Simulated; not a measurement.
# YTaSe4: from a guess to a relaxed structure

Aim: relax a trial structure of YTaSe4 and see where it ends.

Program: an electronic-structure code. Level of theory: DFT PBE, scalar-relativistic, plane waves, PAW. These are calculated values, not measurements.

2 further runs of the same task are left out: 1 that didn't finish, 1 set aside as unsound or not needed.

## (1) The starting structure

The structure is cubic, space group F-43m (No. 216). The conventional cell has a = 8.537 Å, b = 8.537 Å, c = 8.537 Å, α = 90.00°, β = 90.00°, γ = 90.00°. Y (site symmetry -43m) is surrounded by 12 Se at 3.54 Å and 4 Ta at 3.70 Å. Around Ta (site symmetry -43m) lie 12 Se at 3.54 Å and 4 Y at 3.70 Å. Around Se (site symmetry 3m) lie 6 Se at 3.01 to 3.02 Å and 3 Y at 3.54 Å and 3 Ta at 3.54 Å.

As a file:

```cif
data_structure
_symmetry_space_group_name_H-M 'F-43m'
_symmetry_Int_Tables_number 216
_cell_length_a 8.5370
_cell_length_b 8.5370
_cell_length_c 8.5370
_cell_angle_alpha 90.000
_cell_angle_beta 90.000
_cell_angle_gamma 90.000
_cell_volume 622.18
loop_
_atom_site_label
_atom_site_type_symbol
_atom_site_symmetry_multiplicity
_atom_site_Wyckoff_symbol
_atom_site_fract_x
_atom_site_fract_y
_atom_site_fract_z
_atom_site_occupancy
Y1 Y 4 a 0.00000 0.00000 0.00000 1
Ta1 Ta 4 c 0.25000 0.25000 0.25000 1
Se1 Se 16 e 0.87478 0.37478 0.12522 1
```

A structure generator made this guess: species swapped into a database cell of TbMgCo4 (F-43m, No. 216), with Y on the Tb sites, Ta on the Mg sites and Se on the Co sites. Lengths come from tabulated atomic sizes and are only a guess.

## (2) Probe: one point on a coarse mesh

input.yaml

```yaml
crystal:
  lattice:
    - [0.0, 4.26849296, 4.26849296]
    - [4.26849296, 0.0, 4.26849296]
    - [4.26849296, 4.26849296, 0.0]
  atoms:
    - { symbol: "Y", position: [0.0, 0.0, 0.0] }
    - { symbol: Ta, position: [0.75, 0.75, 0.75] }
    - { symbol: Se, position: [0.87565258, 0.37478247, 0.37478247] }
    - { symbol: Se, position: [0.37478247, 0.37478247, 0.87565258] }
    - { symbol: Se, position: [0.37478247, 0.37478247, 0.37478247] }
    - { symbol: Se, position: [0.37478247, 0.87565258, 0.37478247] }
basis:
  ecutwfc: 420
kpoints:
  mp_grid: { grid: [4, 4, 4] }
hamiltonian:
  xc: pbe
scf:
  occupations: { method: gaussian, width: 0.1 }
  lower_state_search: "off"
output:
  forces: true
  stress: true
  eigenvalues: true
```

Run with:

```bash
$ dft run input.yaml --threads 1 --pin off --max-ram 2048MiB --backend cpu --events-out ev --progress --plain --runs-dir out
```

Log, cut to the lines that bear on the results:

```text
Warning: RAYON_NUM_THREADS=1 ignored (pool sized by the plan → 1); use --threads N
[...]
Pseudopotentials: kind: paw
Pseudopotential: Y, paw, valence charge 11, recommended cutoff 420 eV (normal), Y.paw
Pseudopotential: Ta, paw, valence charge 13, recommended cutoff 420 eV (normal), Ta.paw
Pseudopotential: Se, paw, valence charge 16, recommended cutoff 420 eV (normal), Se.paw
Functional definition: PBE
[...]
Crystal: 6 atoms, lattice volume = 155.544 Å³
Basis set: ecut = 420 eV, 3071 PW (Γ), exchange–correlation on 90×90×90 points (8 copies of the dense FFT grid, shifted against one another)
Bands: 53, of which v1, the nominal top of the filled ones, is band 44 counted from 1 (43 counted from 0)
Symmetry: 24 space group operations
[...]
SCF converged after 7 iterations
Free energy (F): -35652.992107 eV
[...]
E sigma→0 (E₀):  -35652.960719 eV
Entropy (-TS):   -0.062776 eV (-10.463 meV/atom)
Fermi energy:    9.952552 eV
[...]
--- Forces (eV/Å), atoms counted from 1 ---
  atom   1  Y     -0.00000000     0.00000000     0.00000000
  atom   2  Ta     0.00000000    -0.00000000    -0.00000000
  atom   3  Se     0.20031435    -0.20031435    -0.20031435
  atom   4  Se    -0.20031435    -0.20031435     0.20031435
  atom   5  Se     0.20031435     0.20031435     0.20031435
  atom   6  Se    -0.20031435     0.20031435    -0.20031435
[...]
--- Stress (GPa, compression-positive) ---
       -8.986199       0.000000       0.000000
       -0.000000      -8.986199      -0.000000
        0.000000      -0.000000      -8.986199
  P = ⅓ Tr σ = -8.9862 GPa (-89.862 kbar)
--- Band table (eV; the first three rows and the last of 8) ---
[...]
```

Wall time 2.6 s (1 thread of Intel Xeon 6975P-C (Granite Rapids), shared host); peak memory 0.48 GiB.

The probe gives pressure -9.0 GPa, largest force 0.35 eV/Å, gap on this mesh none (metal). A guess like this is first relaxed loosely on the coarse mesh.

(Continued in part 2 of 3.)
